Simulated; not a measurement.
**Molecular dynamics of Ta₉CN₉O**

Input file:

```yaml
accuracy: low
crystal:
  lattice:
    - [5.955866, 0.0, 0.0]
    - [-0.843754, 5.895796, 0.0]
    - [0.0, 0.0, 19.845781]
  atoms:
    - { symbol: Ta, position: [0.194175, 0.5275083, 0.0992229] }
    - { symbol: Ta, position: [0.5275083, 0.194175, 0.0992229] }
    - { symbol: Ta, position: [0.0, 0.0, 0.0503885] }
    - { symbol: "N", position: [0.2835133, 0.8906633, 0.0887577] }
    - { symbol: "N", position: [0.5475067, 0.5475067, 0.071319] }
    - { symbol: "N", position: [0.8906633, 0.2835133, 0.0887577] }
    - { symbol: Ta, position: [0.9158584, 0.2491917, 0.1968916] }
    - { symbol: Ta, position: [0.2491917, 0.9158584, 0.1968916] }
    - { symbol: Ta, position: [0.7216833, 0.7216833, 0.1480573] }
    - { symbol: "N", position: [0.0051967, 0.6123467, 0.1864264] }
    - { symbol: "N", position: [0.2691901, 0.2691901, 0.1689877] }
    - { symbol: "N", position: [0.6123467, 0.0051967, 0.1864264] }
    - { symbol: Ta, position: [0.6375417, 0.970875, 0.2945604] }
    - { symbol: Ta, position: [0.970875, 0.6375417, 0.2945604] }
    - { symbol: Ta, position: [0.4433667, 0.4433667, 0.245726] }
    - { symbol: "N", position: [0.72688, 0.33403, 0.2840952] }
    - { symbol: "N", position: [0.9908734, 0.9908734, 0.2666564] }
    - { symbol: "N", position: [0.33403, 0.72688, 0.2840952] }
    - { symbol: C, position: [0.9764814, 0.797039, 0.5335684] }
    - { symbol: O, position: [0.9764814, 0.797039, 0.5920191] }
basis:
  ecutwfc: 420.0
kpoints:
  mp_grid: { grid: [2, 2, 1] }
hamiltonian:
  xc: pbe
  pseudopotentials: { kind: paw, paw: { folder: soft_1 } }
scf:
  occupations: { method: fermi_dirac, width: 0.05 }
  lower_state_search: "off"
  max_iter: 56
md:
  timestep: 1
  n_steps: 200
  ensemble: nve
  initial_velocities: zero
  seed: 361426
  initial_site_velocities:
    - { site: 18, velocity: [0.0, 0.0, -0.058691] }
    - { site: 19, velocity: [0.0, 0.0, -0.058691] }
  constraints: [{ sites: [2, 4] }]
```

Command:

```bash
$ dft run input.yaml --threads 2 --pin off --max-ram 5120MiB --backend cpu --events-out ev --progress --plain --runs-dir out
```

It starts from an unrelaxed structure (largest force component 2.56 eV/Å).

Output, in part (step lines):

```
md step     0: t =     0.00 fs  T =  2149.0 K  F+E_penalty+E_count = -93679.84196948 eV  E_kin = 4.999940 eV  conserved = -93674.84202899 eV  (16 SCF iters)
md step     1: t =     1.00 fs  T =  2152.9 K  F+E_penalty+E_count = -93679.85131797 eV  E_kin = 5.009128 eV  conserved = -93674.84219021 eV  (9 SCF iters)
md step     2: t =     2.00 fs  T =  2163.3 K  F+E_penalty+E_count = -93679.87597395 eV  E_kin = 5.033368 eV  conserved = -93674.84260632 eV  (9 SCF iters)
md step     3: t =     3.00 fs  T =  2177.5 K  F+E_penalty+E_count = -93679.90949701 eV  E_kin = 5.066402 eV  conserved = -93674.84309495 eV  (10 SCF iters)
md step     4: t =     4.00 fs  T =  2192.4 K  F+E_penalty+E_count = -93679.94444524 eV  E_kin = 5.101040 eV  conserved = -93674.84340475 eV  (9 SCF iters)
md step     5: t =     5.00 fs  T =  2206.1 K  F+E_penalty+E_count = -93679.97628604 eV  E_kin = 5.132949 eV  conserved = -93674.84333728 eV  (5 SCF iters)
md step     6: t =     6.00 fs  T =  2219.2 K  F+E_penalty+E_count = -93680.00630630 eV  E_kin = 5.163382 eV  conserved = -93674.84292412 eV  (5 SCF iters)
md step     7: t =     7.00 fs  T =  2234.3 K  F+E_penalty+E_count = -93680.04092457 eV  E_kin = 5.198431 eV  conserved = -93674.84249385 eV  (6 SCF iters)
[... lines left out ...]
md step   200: t =   200.00 fs  T =  1870.6 K  F+E_penalty+E_count = -93679.19700417 eV  E_kin = 4.352382 eV  conserved = -93674.84462195 eV  (9 SCF iters)
```

The steps, from the saved trajectory:

```json
{"time (fs)": "0", "T (K)": "2149", "potential energy less start (eV)": "0.000", "conserved less start (meV/atom)": "0.00"}
{"time (fs)": "6", "T (K)": "2219", "potential energy less start (eV)": "-0.164", "conserved less start (meV/atom)": "-0.04"}
{"time (fs)": "12", "T (K)": "2347", "potential energy less start (eV)": "-0.463", "conserved less start (meV/atom)": "-0.10"}
{"time (fs)": "18", "T (K)": "2398", "potential energy less start (eV)": "-0.580", "conserved less start (meV/atom)": "-0.08"}
{"time (fs)": "24", "T (K)": "2398", "potential energy less start (eV)": "-0.579", "conserved less start (meV/atom)": "-0.01"}
{"time (fs)": "30", "T (K)": "2505", "potential energy less start (eV)": "-0.829", "conserved less start (meV/atom)": "-0.02"}
{"time (fs)": "36", "T (K)": "2716", "potential energy less start (eV)": "-1.321", "conserved less start (meV/atom)": "-0.07"}
{"time (fs)": "42", "T (K)": "2957", "potential energy less start (eV)": "-1.883", "conserved less start (meV/atom)": "-0.08"}
{"time (fs)": "48", "T (K)": "3067", "potential energy less start (eV)": "-2.142", "conserved less start (meV/atom)": "-0.31"}
{"time (fs)": "54", "T (K)": "2308", "potential energy less start (eV)": "-0.380", "conserved less start (meV/atom)": "-0.51"}
{"time (fs)": "60", "T (K)": "1150", "potential energy less start (eV)": "2.331", "conserved less start (meV/atom)": "0.35"}
{"time (fs)": "66", "T (K)": "2216", "potential energy less start (eV)": "-0.166", "conserved less start (meV/atom)": "-0.58"}
{"time (fs)": "72", "T (K)": "2644", "potential energy less start (eV)": "-1.156", "conserved less start (meV/atom)": "-0.25"}
{"time (fs)": "78", "T (K)": "2420", "potential energy less start (eV)": "-0.631", "conserved less start (meV/atom)": "-0.03"}
{"time (fs)": "84", "T (K)": "2305", "potential energy less start (eV)": "-0.365", "conserved less start (meV/atom)": "-0.08"}
{"time (fs)": "90", "T (K)": "2024", "potential energy less start (eV)": "0.288", "conserved less start (meV/atom)": "-0.10"}
{"time (fs)": "96", "T (K)": "1825", "potential energy less start (eV)": "0.753", "conserved less start (meV/atom)": "-0.07"}
{"time (fs)": "102", "T (K)": "1823", "potential energy less start (eV)": "0.756", "conserved less start (meV/atom)": "-0.06"}
{"time (fs)": "108", "T (K)": "1807", "potential energy less start (eV)": "0.794", "conserved less start (meV/atom)": "-0.03"}
{"time (fs)": "114", "T (K)": "1903", "potential energy less start (eV)": "0.568", "conserved less start (meV/atom)": "-0.19"}
{"time (fs)": "120", "T (K)": "1869", "potential energy less start (eV)": "0.649", "conserved less start (meV/atom)": "-0.15"}
{"time (fs)": "126", "T (K)": "1812", "potential energy less start (eV)": "0.784", "conserved less start (meV/atom)": "0.00"}
{"time (fs)": "132", "T (K)": "1994", "potential energy less start (eV)": "0.360", "conserved less start (meV/atom)": "-0.05"}
{"time (fs)": "138", "T (K)": "2116", "potential energy less start (eV)": "0.073", "conserved less start (meV/atom)": "-0.16"}
{"time (fs)": "144", "T (K)": "2048", "potential energy less start (eV)": "0.233", "conserved less start (meV/atom)": "-0.14"}
{"time (fs)": "150", "T (K)": "1951", "potential energy less start (eV)": "0.459", "conserved less start (meV/atom)": "-0.03"}
{"time (fs)": "156", "T (K)": "1967", "potential energy less start (eV)": "0.424", "conserved less start (meV/atom)": "-0.03"}
{"time (fs)": "162", "T (K)": "2058", "potential energy less start (eV)": "0.209", "conserved less start (meV/atom)": "-0.15"}
{"time (fs)": "168", "T (K)": "2018", "potential energy less start (eV)": "0.302", "conserved less start (meV/atom)": "-0.15"}
{"time (fs)": "174", "T (K)": "1970", "potential energy less start (eV)": "0.415", "conserved less start (meV/atom)": "-0.05"}
{"time (fs)": "180", "T (K)": "2015", "potential energy less start (eV)": "0.311", "conserved less start (meV/atom)": "-0.04"}
{"time (fs)": "186", "T (K)": "1961", "potential energy less start (eV)": "0.435", "conserved less start (meV/atom)": "-0.09"}
{"time (fs)": "192", "T (K)": "1883", "potential energy less start (eV)": "0.616", "conserved less start (meV/atom)": "-0.13"}
{"time (fs)": "198", "T (K)": "1854", "potential energy less start (eV)": "0.684", "conserved less start (meV/atom)": "-0.09"}
```

The run went to its last step. The conserved energy stayed within 0.66 meV per atom of its start (net change -0.13 meV per atom), so the integration is sound. A run of 0.2 ps of so small a system gives no equilibrium averages. Limits of this set-up: coarse k mesh, slab without dipole correction, no dispersion correction for a molecule that may bind weakly, low accuracy level.

Mean squared displacements from the first frame to the last: Ta 0.08 Å², N 0.06 Å², C 22.25 Å², O 14.31 Å².

Last frame:

```xyz
20
Lattice="5.9559 0.0000 0.0000 -0.8438 5.8958 0.0000 0.0000 0.0000 19.8458" Properties=species:S:1:pos:R:3
Ta 0.804 3.321 1.700
Ta 3.211 1.308 1.746
Ta 0.000 0.000 1.000
N 1.077 5.397 1.532
N 2.799 3.228 1.415
N 5.187 1.863 1.509
Ta 5.439 1.484 3.667
Ta 0.776 5.421 3.662
Ta 3.786 4.385 2.632
N -0.389 3.647 3.487
N 1.486 1.733 3.088
N 3.732 0.014 3.542
Ta 3.103 5.640 5.554
Ta 5.236 3.851 5.685
Ta 2.402 2.690 4.710
N 4.106 1.905 5.603
N 5.221 5.926 5.018
N 1.379 4.229 5.723
C 3.990 9.153 11.631
O 3.513 8.111 11.633
```

Time of the run: 17 min on 2 threads of Intel(R) Xeon(R) Platinum 8488C (Sapphire Rapids), with other jobs on the host, peak memory 1.4 GiB.
